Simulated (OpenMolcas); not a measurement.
# Rh³⁺: CASSCF terms and fine-structure levels, part 2 of 2

Wanted: the level scheme of Rh³⁺ from active-space wave functions.

OpenMolcas 26.06; ANO-R0, X2C, active space 6 electrons in 5 orbitals (4d), orbitals: per spin and parity.

## Step 7: State interaction with spin-orbit coupling

Contents of a.inp:

```
&RASSI
NrOfJobIphs=3 5 30 22
1 2 3 4 5
1 2 3 4 5 6 7 8 9 10 11 12 13 14 15 16 17 18 19 20 21 22 23 24 25 26 27
28 29 30
1 2 3 4 5 6 7 8 9 10 11 12 13 14 15 16 17 18 19 20 21 22
IphNames
JOB001
JOB002
JOB003
EJob
SpinOrbit
DIPRint=1.0
SOCoupling=1000.0
Subsets=2
MEES
Property=10
'ANGMOM' 1 'ANGMOM' 2 'ANGMOM' 3 'MLTPL  1' 1 'MLTPL  1' 2 'MLTPL  1' 3
'AMFI' 1 'AMFI' 2 'AMFI' 3 'MLTPL  2' 6
SOProperty=3
'ANGMOM' 1 'ANGMOM' 2 'ANGMOM' 3
```

Launch:

```bash
$ OMP_NUM_THREADS=1 MOLCAS_MEM=2252 MOLCAS_PROJECT=a pymolcas a.inp > a.log
```

Standard output:

```text
SPIN-FREE ENERGIES:
  (Shifted by EMIN (a.u.) =      -4779.0749209877)

 SF State       Relative EMIN(au)   Rel lowest level(eV)    D:o, cm**(-1)      L_eff

     1             0.0000000000        0.0000000000              0.0000         2.0
     2             0.0000000000        0.0000000000              0.0000         2.0
     3             0.0000000000        0.0000000000              0.0000         2.0
     4             0.0000000000        0.0000000000              0.0000         2.0
     5             0.0000000000        0.0000000000              0.0000         2.0
     6             0.0757840694        2.0621895844          16632.6807         5.0
     7             0.0757840694        2.0621895844          16632.6807         5.0
     8             0.0757840694        2.0621895844          16632.6807         5.0
     9             0.0757840694        2.0621895844          16632.6807         5.0
    10             0.0757840694        2.0621895844          16632.6807         5.0
    11             0.0757840694        2.0621895844          16632.6807         5.0
    12             0.0757840694        2.0621895844          16632.6807         5.0
    13             0.0757840694        2.0621895844          16632.6807         5.0
    14             0.0757840694        2.0621895844          16632.6807         5.0
    15             0.0757840694        2.0621895844          16632.6807         5.0
    16             0.0757840694        2.0621895844          16632.6807         5.0
    17             0.0851271670        2.3164282222          18683.2536         1.0
    18             0.0851271670        2.3164282222          18683.2536         1.0
    19             0.0851271670        2.3164282222          18683.2536         1.0
    20             0.0871491627        2.3714495276          19127.0304         3.0
    21             0.0871491627        2.3714495276          19127.0304         3.0
    22             0.0871491627        2.3714495276          19127.0304         3.0
    23             0.0871491627        2.3714495276          19127.0304         3.0
    24             0.0871491627        2.3714495276          19127.0304         3.0
    25             0.0871491627        2.3714495276          19127.0304         3.0
    26             0.0871491627        2.3714495276          19127.0304         3.0
    27             0.0949856678        2.5846916951          20846.9444         4.0
    28             0.0949856678        2.5846916951          20846.9444         4.0
    29             0.0949856678        2.5846916951          20846.9444         4.0
    30             0.0949856678        2.5846916951          20846.9444         4.0
    31             0.0949856678        2.5846916951          20846.9444         4.0
    32             0.0949856678        2.5846916951          20846.9444         4.0
    33             0.0949856678        2.5846916951          20846.9444         4.0
    34             0.0949856678        2.5846916951          20846.9444         4.0
    35             0.0949856678        2.5846916951          20846.9444         4.0
    36             0.1136733713        3.0932100133          24948.4213         6.0
    37             0.1136733713        3.0932100133          24948.4213         6.0
    38             0.1136733713        3.0932100133          24948.4213         6.0
    39             0.1136733713        3.0932100133          24948.4213         6.0
    40             0.1136733713        3.0932100133          24948.4213         6.0
Eigenvalues of complex Hamiltonian:
   -----------------------------------
  (Shifted by EMIN (a.u.) =      -4779.0749209877)

 SO State       Relative EMIN(au)   Rel lowest level(eV)    D:o, cm**(-1)     J-value

     1            -0.0061572827        0.0000000000              0.0000         3.7
     2            -0.0061572827        0.0000000000              0.0000         3.3
     3            -0.0061572827        0.0000000000              0.0000         3.9
     4            -0.0061572827        0.0000000000              0.0000         3.3
     5            -0.0061572827        0.0000000000              0.0000         3.1
     6            -0.0061572827        0.0000000000              0.0000         3.7
     7            -0.0061572827        0.0000000000              0.0000         1.8
     8            -0.0061572827        0.0000000000              0.0000         2.3
     9            -0.0061572827        0.0000000000              0.0000         3.3
    10            -0.0003596800        0.1577608044           1272.4267         2.0
    11            -0.0003596800        0.1577608044           1272.4267         2.2
    12            -0.0003596800        0.1577608044           1272.4267         2.7
    13            -0.0003596800        0.1577608044           1272.4267         2.2
    14            -0.0003596800        0.1577608044           1272.4267         1.9
    15            -0.0003596800        0.1577608044           1272.4267         2.8
    16            -0.0003596800        0.1577608044           1272.4267         2.7
    17             0.0031278077        0.2526601790           2037.8418         1.9
    18             0.0031278077        0.2526601790           2037.8418         1.3
    19             0.0031278077        0.2526601790           2037.8418         1.6
    20             0.0031278077        0.2526601790           2037.8418         1.1
    21             0.0031278077        0.2526601790           2037.8418         1.9
    22             0.0052359975        0.3100269480           2500.5360         0.7
    23             0.0052359975        0.3100269480           2500.5360         0.9
    24             0.0052359975        0.3100269480           2500.5360         0.7
    25             0.0062369261        0.3372636025           2720.2144         0.0
    26             0.0722637263        2.1339443657          17211.4220         5.8
    27             0.0722637263        2.1339443657          17211.4220         2.5
    28             0.0722637263        2.1339443657          17211.4220         4.6
    29             0.0722637263        2.1339443657          17211.4220         5.3
    30             0.0722637263        2.1339443657          17211.4220         5.4
    31             0.0722637263        2.1339443657          17211.4220         5.5
    32             0.0722637263        2.1339443657          17211.4220         4.8
    33             0.0722637263        2.1339443657          17211.4220         5.0
    34             0.0722637263        2.1339443657          17211.4220         2.6
    35             0.0722637263        2.1339443657          17211.4220         5.2
    36             0.0722637263        2.1339443657          17211.4220         5.5
    37             0.0722637263        2.1339443657          17211.4220         4.7
    38             0.0722637263        2.1339443657          17211.4220         4.4
    39             0.0740872619        2.1835652949          17611.6418         2.3
    40             0.0740872619        2.1835652949          17611.6418         2.1
    41             0.0740872619        2.1835652948          17611.6418         3.7
Weights of the five most important spin-orbit-free states for each spin-orbit state.

 SO State  Total energy (au)           Spin-free states, spin, and weights
 -------------------------------------------------------------------------------------------------------
    1        -0.006157       5 2.0  0.3896    3 2.0  0.2756    1 2.0  0.1568    4 2.0  0.1210    2 2.0  0.0455
    2        -0.006157       1 2.0  0.3057    2 2.0  0.2470    4 2.0  0.1605    3 2.0  0.1587    5 2.0  0.1166
    3        -0.006157       5 2.0  0.4588    3 2.0  0.2652    1 2.0  0.2005    4 2.0  0.0456    2 2.0  0.0184
    4        -0.006157       1 2.0  0.2783    4 2.0  0.1898    3 2.0  0.1870    5 2.0  0.1751    2 2.0  0.1583
    5        -0.006157       2 2.0  0.2712    1 2.0  0.2478    4 2.0  0.2163    3 2.0  0.1661    5 2.0  0.0871
    6        -0.006157       5 2.0  0.4270    3 2.0  0.2899    1 2.0  0.1375    4 2.0  0.0874    2 2.0  0.0467
    7        -0.006157       4 2.0  0.4558    2 2.0  0.4011    3 2.0  0.0719    1 2.0  0.0382    5 2.0  0.0215
    8        -0.006157       4 2.0  0.3994    2 2.0  0.2830    3 2.0  0.1692    1 2.0  0.0902    5 2.0  0.0466
    9        -0.006157       1 2.0  0.3242    2 2.0  0.3081    3 2.0  0.1957    4 2.0  0.1035    5 2.0  0.0571
   10        -0.000360       5 2.0  0.4054    2 2.0  0.2466    4 2.0  0.2248    1 2.0  0.0883    3 2.0  0.0308
   11        -0.000360       5 2.0  0.4586    2 2.0  0.2306    4 2.0  0.2221    1 2.0  0.0586    3 2.0  0.0260
   12        -0.000360       3 2.0  0.3022    2 2.0  0.2435    1 2.0  0.2408    5 2.0  0.1296    4 2.0  0.0799
```

These steps took 15 s in all on 1 thread, shared host.

Spin-free terms, from the roots grouped by L:

```csv
configuration,term,E (eV)
4d6,5D,0.0000
4d6,3H,2.0622
4d6,3P,2.3164
4d6,3F,2.3714
4d6,3G,2.5847
```

Fine-structure levels, from the RASSI matrices grouped by J:

```csv
Configuration,Term,J,E (eV),g,Leading %
4d6,5D,4,0.0000,1.498,99
4d6,5D,3,0.1578,1.499,100
4d6,5D,2,0.2527,1.500,99
4d6,5D,1,0.3100,1.501,99
4d6,5D,0,0.3373,,98
4d6,3H,6,2.1339,1.163,98
4d6,3H,4,2.1836,0.898,70
4d6,3H,5,2.1856,1.051,89
4d6,3P,2,2.2948,1.501,99
4d6,3F,4,2.4407,1.131,68
4d6,3F,3,2.4939,1.032,84
4d6,3F,2,2.5976,0.667,100
```

The table of levels holds 12 of 19 computed; the rest, higher up, is left out.

Orbitals of the lowest block:

```csv
shell,space,energy (hartree),mean occupation,⟨r²⟩ (bohr²)
1s,inactive,-859.8306,2.000,0.00142
2s,inactive,-129.3705,2.000,0.0236
2p,inactive,-115.9489,6.000,0.0187
3s,inactive,-25.9565,2.000,0.172
3p,inactive,-21.4184,6.000,0.175
3d,inactive,-14.1607,10.000,0.162
4s,inactive,-5.3637,2.000,1.10
4p,inactive,-3.9307,6.000,1.36
4d,RAS2,,6.000,2.86
```

The strongest lines between these levels (CASSCF energies, vacuum wavelengths; moments from the reference wave functions; branching within the model space):

```csv
upper,lower,type,λ (nm),A (s-1),branching %
4d6 3F3,4d6 5D4,M1,497.2,2.16e-01,10.0
4d6 3F4,4d6 5D4,M1,508,2.15e+00,81.3
4d6 3F4,4d6 5D4,E2,508,2.22e-03,0.1
4d6 3F2,4d6 5D3,M1,508.2,1.41e-01,12.6
4d6 3F2,4d6 5D2,M1,528.7,6.43e-01,57.6
4d6 3F3,4d6 5D3,M1,530.7,1.41e+00,65.2
4d6 3F2,4d6 5D1,M1,542,3.13e-01,28.0
4d6 3F4,4d6 5D3,M1,543.1,3.25e-01,12.3
4d6 3F3,4d6 5D2,M1,553.2,4.39e-01,20.3
4d6 3H5,4d6 5D4,M1,567.3,1.60e-03,44.8
4d6 3H4,4d6 5D4,M1,567.8,4.38e-01,88.0
4d6 3P2,4d6 5D3,M1,580.2,2.82e+00,90.6
4d6 3H4,4d6 5D3,M1,612,5.89e-02,11.8
4d6 3P2,4d6 5D1,M1,624.7,2.90e-01,9.3
4d6 3F3,4d6 3H4,M1,3996,9.53e-02,4.4
4d6 3F4,4d6 3H4,M1,4822,1.24e-01,4.7
4d6 3F4,4d6 3H5,M1,4860,4.21e-02,1.6
4d6 5D3,4d6 5D4,M1,7859,7.15e-02,100.0
4d6 3F2,4d6 3F3,M1,11960,1.78e-02,1.6
4d6 5D2,4d6 5D3,M1,13060,2.89e-02,100.0
4d6 5D1,4d6 5D2,M1,21610,9.28e-03,100.0
4d6 3H5,4d6 3H6,M1,24010,1.68e-03,47.1
```

## Step 8: A second chain with one setting off

The same chain was run once more. Its first step that differs:

Contents of a.inp:

```
&RASSCF
FileOrb=start.orb
Symmetry=1
Spin=5
nActEl=6 0 0
Inactive=9 9
Ras2=5 0
CIRoot=5 5 1
SDav=5
CIMx=300
Iter=61 100
PrWF=0.3
OrbListing=Nothing
MaxOrb=0
Atom
Thrs=1.0e-2 5.0e-1 5.0e-1
>>> COPY $Project.JobIph JOB001
```

Standard output, cut to the lines that bear on the results:

```text
[...]
      Number of active orbitals                  5
[...]
      Spin quantum number                      2.0
[...]
      Active orbitals                            5   0
[...]
      Number of CSFs                             5
      Number of root(s) required                 5
[...]
      Convergence after  4 iterations
[...]
      Natural orbitals and occupation numbers for root  1
      sym 1:   2.000000   1.000000   1.000000   1.000000   1.000000
      Natural orbitals and occupation numbers for root  2
      sym 1:   1.000000   1.000000   2.000000   1.000000   1.000000
      Natural orbitals and occupation numbers for root  3
      sym 1:   1.000000   1.000000   1.000000   1.000000   2.000000
::    RASSCF root number  1 Total energy:  -4779.07492099
::    RASSCF root number  2 Total energy:  -4779.07492099
::    RASSCF root number  3 Total energy:  -4779.07492099
::    RASSCF root number  4 Total energy:  -4779.07492099
::    RASSCF root number  5 Total energy:  -4779.07492099
```

What is off: The convergence thresholds are far too loose, so the orbitals stop early.

The chain ran to its end. Its levels beside the sound ones, in eV:

```csv
level,this chain,sound chain
4d6 5D4,0.0000,0.0000
4d6 5D3,0.1578,0.1578
4d6 5D2,0.2527,0.2527
4d6 5D1,0.3100,0.3100
4d6 5D0,0.3373,0.3373
4d6 3H6,2.1339,2.1339
4d6 3H4,2.1836,2.1836
4d6 3H5,2.1856,2.1856
4d6 3P2,2.2948,2.2948
4d6 3F4,2.4407,2.4407
4d6 3F3,2.4939,2.4939
4d6 3F2,2.5976,2.5976
```

The levels move by 0.00015 cm⁻¹ on average and by 0.00025 cm⁻¹ at most. The steps below build on the sound chain.

## Step 9: Outcome

This closing draws on all 2 parts.

| quantity | value |
| --- | --- |
| method | CASSCF |
| lowest level | 4d6 5D4, 99 % of that term, g = 1.498 |
| ground level listed by NIST | 5D4 |
| first excited level | 4d6 5D3 at 0.1578 eV |
| lowest level of another term | 4d6 3H6 at 2.1339 eV |
| spin-orbit lowering of the lowest level | 0.1675 eV |
| strongest of the lines computed, by gA (one parity, so forbidden lines), at CASSCF energies | 4d6 3F4 → 4d6 5D4, 508 nm, A = 2.15e+00 s⁻¹ |

In words: The multiplet 5D is inverted; its intervals divided by the larger J differ by 38 % of their mean, where Landé's rule for pure LS coupling makes them equal. Only the configurations of the active space and the roots asked for are present. Not all states of the active space went into the spin-orbit step. The basis is small and contracted for the neutral atom, so it is rough for this charge. Only valence configurations of the active space appear, up to the ionisation limit; * or ° marks odd parity.
